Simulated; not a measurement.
# MgZn3 (I4/mmm): convergence with wavefunction cutoff

Aim: find how far wavefunction cutoff must go before the results for MgZn3 settle, at r2SCAN. This setting moves, with any that are tied to it; all else stays.

Everything below comes from runs of the program. Logs are shortened: lines on timing, memory, paths and dates and some standing lists are left out, and cuts for length are marked.

## (1) Starting point

Symmetry: I4/mmm, No. 139, tetragonal system. The conventional cell has a = 4.118 Å, b = 4.118 Å, c = 7.773 Å, α = 90.00°, β = 90.00°, γ = 90.00°. Zn (site symmetry -4m2) has 8 Zn at 2.83 to 2.91 Å and 4 Mg at 2.83 Å as nearest neighbours. Around Zn (site symmetry 4/mmm) lie 8 Zn at 2.83 Å and 4 Mg at 2.91 Å. Mg (site symmetry 4/mmm) is surrounded by 12 Zn at 2.83 to 2.91 Å.

The cell comes from a database or a generator and needn't be the stable form of this composition.

## (2) With wavefunction cutoff 200 eV

input.yaml

```yaml
crystal:
  lattice:
    - [-2.059242, 2.059242, 3.886386]
    - [2.059242, -2.059242, 3.886386]
    - [2.059242, 2.059242, -3.886386]
  atoms:
    - { symbol: Zn, position: [0.75, 0.25, 0.5] }
    - { symbol: Zn, position: [0.25, 0.75, 0.5] }
    - { symbol: Zn, position: [0.5, 0.5, 0.0] }
    - { symbol: Mg, position: [0.0, 0.0, 0.0] }
hamiltonian:
  xc: r2scan
  pseudopotentials: { kind: paw }
kpoints:
  mp_grid: { grid: [8, 8, 8] }
scf:
  occupations: { method: cold, width: 0.1 }
output:
  forces: true
  stress: true
  eigenvalues: true
basis:
  ecutwfc: "200 eV"
```

Potentials or basis: built-in PAW.

Launch:

```console
> dft run input.yaml --threads 2 --pin off --max-ram 5632MiB --backend cpu --events-out ev --progress --plain --runs-dir out
```

Wall time 2.2 s (2 threads of Intel Xeon Platinum 8375C at 2.90GHz (Ice Lake), shared host); peak memory 0.44 GiB.

Results:

```
Free energy            : -11881.0841 eV
Pressure               : -1.8 GPa
Band gap on the k mesh : none (metal or under the smearing width)
```

## (3) With wavefunction cutoff 250 eV

Edit input.yaml of step 2 so:

```diff
@@ -22,2 +22,2 @@
 basis:
-  ecutwfc: "200 eV"
+  ecutwfc: "250 eV"
```

Potentials or basis: built-in PAW.

Launch:

```console
> dft run input.yaml --threads 2 --pin off --max-ram 5632MiB --backend cpu --events-out ev --progress --plain --runs-dir out
```

Wall time 3 s (2 threads of Intel Xeon Platinum 8375C at 2.90GHz (Ice Lake), shared host); peak memory 0.48 GiB.

Results:

```yaml
Free_energy: -11899.8727 eV
Pressure: -1.0 GPa
Band_gap_on_the_k_mesh: none (metal or under the smearing width)
```

## (4) With wavefunction cutoff 300 eV

Edit input.yaml of step 3 so:

```diff
@@ -22,2 +22,2 @@
 basis:
-  ecutwfc: "250 eV"
+  ecutwfc: "300 eV"
```

Launch:

```console
> dft run input.yaml --threads 2 --pin off --max-ram 5632MiB --backend cpu --events-out ev --progress --plain --runs-dir out
```

It took 3.5 s on 2 threads of Intel Xeon Platinum 8375C at 2.90GHz (Ice Lake), shared host; peak memory 0.53 GiB.

Results:

* Free energy: -11903.0767 eV
* Pressure: -2.8 GPa
* Band gap on the k mesh: none (metal or under the smearing width)

## (5) With wavefunction cutoff 350 eV

Edit input.yaml of step 4 so:

```diff
@@ -22,2 +22,2 @@
 basis:
-  ecutwfc: "300 eV"
+  ecutwfc: "350 eV"
```

Launch:

```console
> dft run input.yaml --threads 2 --pin off --max-ram 5632MiB --backend cpu --events-out ev --progress --plain --runs-dir out
```

Run time: 3.8 s. Hardware: 2 threads of Intel Xeon Platinum 8375C at 2.90GHz (Ice Lake), shared host; peak memory 0.53 GiB.

What came out:

```yaml
Free_energy: -11903.3902 eV
Pressure: -3.1 GPa
Band_gap_on_the_k_mesh: none (metal or under the smearing width)
```

## (6) With wavefunction cutoff 400 eV

Edit input.yaml of step 5 so:

```diff
@@ -22,2 +22,2 @@
 basis:
-  ecutwfc: "350 eV"
+  ecutwfc: "400 eV"
```

Potentials or basis: built-in PAW.

Launch:

```console
> dft run input.yaml --threads 2 --pin off --max-ram 5632MiB --backend cpu --events-out ev --progress --plain --runs-dir out
```

Run time: 4.8 s. Hardware: 2 threads of Intel Xeon Platinum 8375C at 2.90GHz (Ice Lake), shared host; peak memory 0.57 GiB.

It converged, with:

* Free energy: -11903.4095 eV
* Pressure: -3.1 GPa
* Band gap on the k mesh: none (metal or under the smearing width)

## (7) With wavefunction cutoff 450 eV

Edit input.yaml of step 6 so:

```diff
@@ -22,2 +22,2 @@
 basis:
-  ecutwfc: "400 eV"
+  ecutwfc: "450 eV"
```

Launch:

```console
> dft run input.yaml --threads 2 --pin off --max-ram 5632MiB --backend cpu --events-out ev --progress --plain --runs-dir out
```

It took 6 s on 2 threads of Intel Xeon Platinum 8375C at 2.90GHz (Ice Lake), shared host; peak memory 0.66 GiB.

Results (log left out):

- Free energy: -11903.4185 eV
- Pressure: -3.1 GPa
- Band gap on the k mesh: none (metal or under the smearing width)

## (8) With wavefunction cutoff 500 eV

Edit input.yaml of step 7 so:

```diff
@@ -22,2 +22,2 @@
 basis:
-  ecutwfc: "450 eV"
+  ecutwfc: "500 eV"
```

Launch:

```console
> dft run input.yaml --threads 2 --pin off --max-ram 5632MiB --backend cpu --events-out ev --progress --plain --runs-dir out
```

Wall time 6.5 s (2 threads of Intel Xeon Platinum 8375C at 2.90GHz (Ice Lake), shared host); peak memory 0.67 GiB.

Results (log left out):

| Property | Result |
| --- | --- |
| Free energy | -11903.4231 eV |
| Pressure | -3.1 GPa |
| Band gap on the k mesh | none (metal or under the smearing width) |

## (9) With wavefunction cutoff 600 eV

Edit input.yaml of step 8 so:

```diff
@@ -22,2 +22,2 @@
 basis:
-  ecutwfc: "500 eV"
+  ecutwfc: "600 eV"
```

Potentials or basis: built-in PAW.

Launch:

```console
> dft run input.yaml --threads 2 --pin off --max-ram 5632MiB --backend cpu --events-out ev --progress --plain --runs-dir out
```

Run time: 8.5 s. Hardware: 2 threads of Intel Xeon Platinum 8375C at 2.90GHz (Ice Lake), shared host; peak memory 0.78 GiB.

The run converged. Its results:

```
Free energy            : -11903.4255 eV
Pressure               : -3.1 GPa
Band gap on the k mesh : none (metal or under the smearing width)
```

## (10) With wavefunction cutoff 800 eV

Edit input.yaml of step 9 so:

```diff
@@ -22,2 +22,2 @@
 basis:
-  ecutwfc: "600 eV"
+  ecutwfc: "800 eV"
```

Potentials or basis: built-in PAW.

Launch:

```console
> dft run input.yaml --threads 2 --pin off --max-ram 5632MiB --backend cpu --events-out ev --progress --plain --runs-dir out
```

Log:

```text
Warning: RAYON_NUM_THREADS=2 ignored (pool sized by the plan → 2); use --threads N
Engine: dft, x86_64-unknown-linux-gnu
Pseudopotentials: kind: paw
Pseudopotential: Zn, paw, valence charge 12, recommended cutoff 500 eV (meta_gga), Zn.paw
Pseudopotential: Mg, paw, valence charge 10, recommended cutoff 500 eV (meta_gga), Mg.paw
Functional definition: r2SCAN
  parameter k0 = 0.174
  parameter k1 = 0.065
  parameter a1 = 4.9479
  exchange = r2scan_x(k0 = k0, k1 = k1, a1 = a1)
  correlation = r2scan_c
Crystal: 4 atoms, lattice volume = 65.921 Å³
Basis set: ecut = 800 eV, 3401 PW (Γ), exchange–correlation on 180×180×180 points (64 copies of the dense FFT grid, shifted against one another)
Bands: 28, of which v1, the nominal top of the filled ones, is band 23 counted from 1 (22 counted from 0)
Symmetry: 16 space group operations
Space group: I4/mmm (ITA 139), of the structure as read, at distance tolerance 4.0e-5 Å
k-points: 59 of 512
Non-local potential: Zn, projectors of the file, l = 0: 2, l = 1: 2, l = 2: 3, l = 3: 1
Non-local potential: Mg, projectors of the file, l = 0: 3, l = 1: 2, l = 2: 1
PAW form: soft (Blöchl's): semilocal exchange-correlation on the pseudo side does not see the compensation charge
PAW frozen core: Zn, regenerated for the run's functional (the file was generated under x = pbe(κ = 0.804, μ = 0.2195149727645171), c = pbe(β = 0.06672455060314922))
PAW frozen core: Mg, regenerated for the run's functional (the file was generated under x = pbe(κ = 0.804, μ = 0.2195149727645171), c = pbe(β = 0.06672455060314922))
PAW one-centre angular grid: Zn, 590 points (default); XC on 261 of its mesh's 2673 points in the sphere
PAW one-centre angular grid: Mg, 302 points (default); XC on 224 Gauss nodes
Initial density: superposition of atomic densities (neutral atoms: chi_scale 0, normalization atom), corrected by the library's trained network
Initial wavefunctions: pseudopotential atomic-orbital guess
Functional: x = r2scan, c = r2scan; τ floored in thin density (d = 2e-4 eV/Å³)
[... 16 lines left out ...]
Internal energy: -11903.425762 eV  (E = F + TS)
E sigma→0 (E₀):  -11903.426333 eV
Entropy (-TS):   -0.000856 eV (-0.214 meV/atom)
Fermi energy:    9.480853 eV
--- Per-component energies (eV) ---
  E_band       = -247.101005
  E_kinetic    = 465.481258
  E_local      = -6266.666538  (includes V_loc(G=0)·N_el)
  E_nonlocal   = 1936.213529
  E_hartree    = 2531.070384
  E_xc         = -399.825256
  E_vxc        = -202.859602  (∫ρ·V_xc dr)
  E_paw        = -5834.161351  (= ΣΔE_a)
  E_vpaw       = -1253.924187  (= ΣTr[D̂ρ^β])
  E_aug_tail   = 0.000052  (compensation charges beyond the density's cutoff)
  E_vtau       = 12.511137  (kinetic-family band-sum trace: ∫τ·v_τ [+ j·A + Jᵃ·Aᵃ] dr)
  E_ewald      = -4334.963776
  E_core_change = -0.574064  (= ΣΔE_core)
  E_smearing   = -0.000856  (= −TS)
  E_closure    = -0.000000  (closes the sum)
  Σ components = -11903.426618   (vs F -11903.426618, Δ=0.00e0)
--- Forces (eV/Å), atoms counted from 1 ---
  atom   1  Zn    -0.00000000     0.00000000     0.00000000
  atom   2  Zn    -0.00000000    -0.00000000     0.00000000
  atom   3  Zn     0.00000000     0.00000000     0.00000000
  atom   4  Mg     0.00000000     0.00000000    -0.00000000
  max |Σ_I F_I| component: 3.47e-18 eV/Å
--- Stress (GPa, compression-positive) ---
       -3.824515       0.000000       0.000000
        0.000000      -3.824515      -0.000000
        0.000000      -0.000000      -1.525199
  P = ⅓ Tr σ = -3.0581 GPa (-30.581 kbar)
--- Band table (eV; the first three rows and the last of 59) ---
  k-point 0: bands = ["-69.4947", "-34.6045", "-34.5933", "-34.5933", "-0.4849", "1.3446", "1.3815", "1.4692", "1.6191", "1.6191", "1.6822", "1.6822", "1.7498", "1.9915", "2.0570", "2.1185", "2.1667", "2.1728", "2.1728", "2.3313", "9.3952", "11.0298", "11.0298", "11.4651", "12.0549", "12.0595", "12.0595", "12.0773"]
  k-point 1: bands = ["-69.4947", "-34.6045", "-34.5935", "-34.5935", "-0.1894", "1.3852", "1.4236", "1.5150", "1.5794", "1.6457", "1.6715", "1.6945", "1.7924", "2.0042", "2.0369", "2.1105", "2.1126", "2.1206", "2.1351", "2.3010", "9.5172", "9.5179", "9.9147", "10.0700", "10.6292", "12.3065", "14.2485", "14.5397"]
  k-point 2: bands = ["-69.4947", "-34.6044", "-34.5938", "-34.5937", "0.6394", "1.4071", "1.5060", "1.5932", "1.5989", "1.6050", "1.6910", "1.7445", "1.9256", "1.9275", "2.0018", "2.0407", "2.0452", "2.0655", "2.1288", "2.2729", "8.2128", "8.2631", "8.2638", "9.3123", "10.8966", "11.0700", "13.1705", "17.4705"]
  k-point 58: bands = ["-69.4947", "-34.6047", "-34.5934", "-34.5934", "1.2471", "1.2530", "1.3902", "1.3902", "1.4262", "1.4989", "1.8018", "1.8820", "1.9744", "1.9744", "2.1432", "2.2502", "2.2791", "2.2791", "2.3308", "2.5110", "2.8057", "8.3870", "8.3870", "9.8868", "11.7700", "17.9947", "18.6509", "18.6509"]
```

It took 13 s on 2 threads of Intel Xeon Platinum 8375C at 2.90GHz (Ice Lake), shared host; peak memory 0.96 GiB.

What came out:

```yaml
Free_energy: -11903.4266 eV
Pressure: -3.1 GPa
Band_gap_on_the_k_mesh: none (metal or under the smearing width)
```

## (11) Result

| wavefunction cutoff | energy less the tightest run, at zero smearing (meV/atom) | pressure (GPa) | SCF cycles | CPU time (s) | peak memory (GiB) |
| --- | --- | --- | --- | --- | --- |
| 200 eV | 5585.53 | -1.80 | 9 | 4.1 | 0.44 |
| 250 eV | 888.45 | -1.03 | 9 | 5.6 | 0.48 |
| 300 eV | 87.46 | -2.83 | 9 | 6.7 | 0.53 |
| 350 eV | 9.10 | -3.12 | 8 | 7.3 | 0.53 |
| 400 eV | 4.29 | -3.06 | 8 | 9.2 | 0.57 |
| 450 eV | 2.02 | -3.06 | 8 | 12 | 0.66 |
| 500 eV | 0.87 | -3.06 | 9 | 13 | 0.67 |
| 600 eV | 0.27 | -3.06 | 8 | 17 | 0.78 |
| 800 eV | 0.00 | -3.06 | 9 | 26 | 0.96 |

Against the tightest run, the energy stays within 1 meV/atom from 500 eV on; the pressure stays within 0.1 GPa from 350 eV on. The tightest run that finished is the yardstick and may itself not be fully converged.

Caveats: the PAW data sets come from PBE, with cores solved anew for the run's functional, which leaves a small shift of forces and pressure.
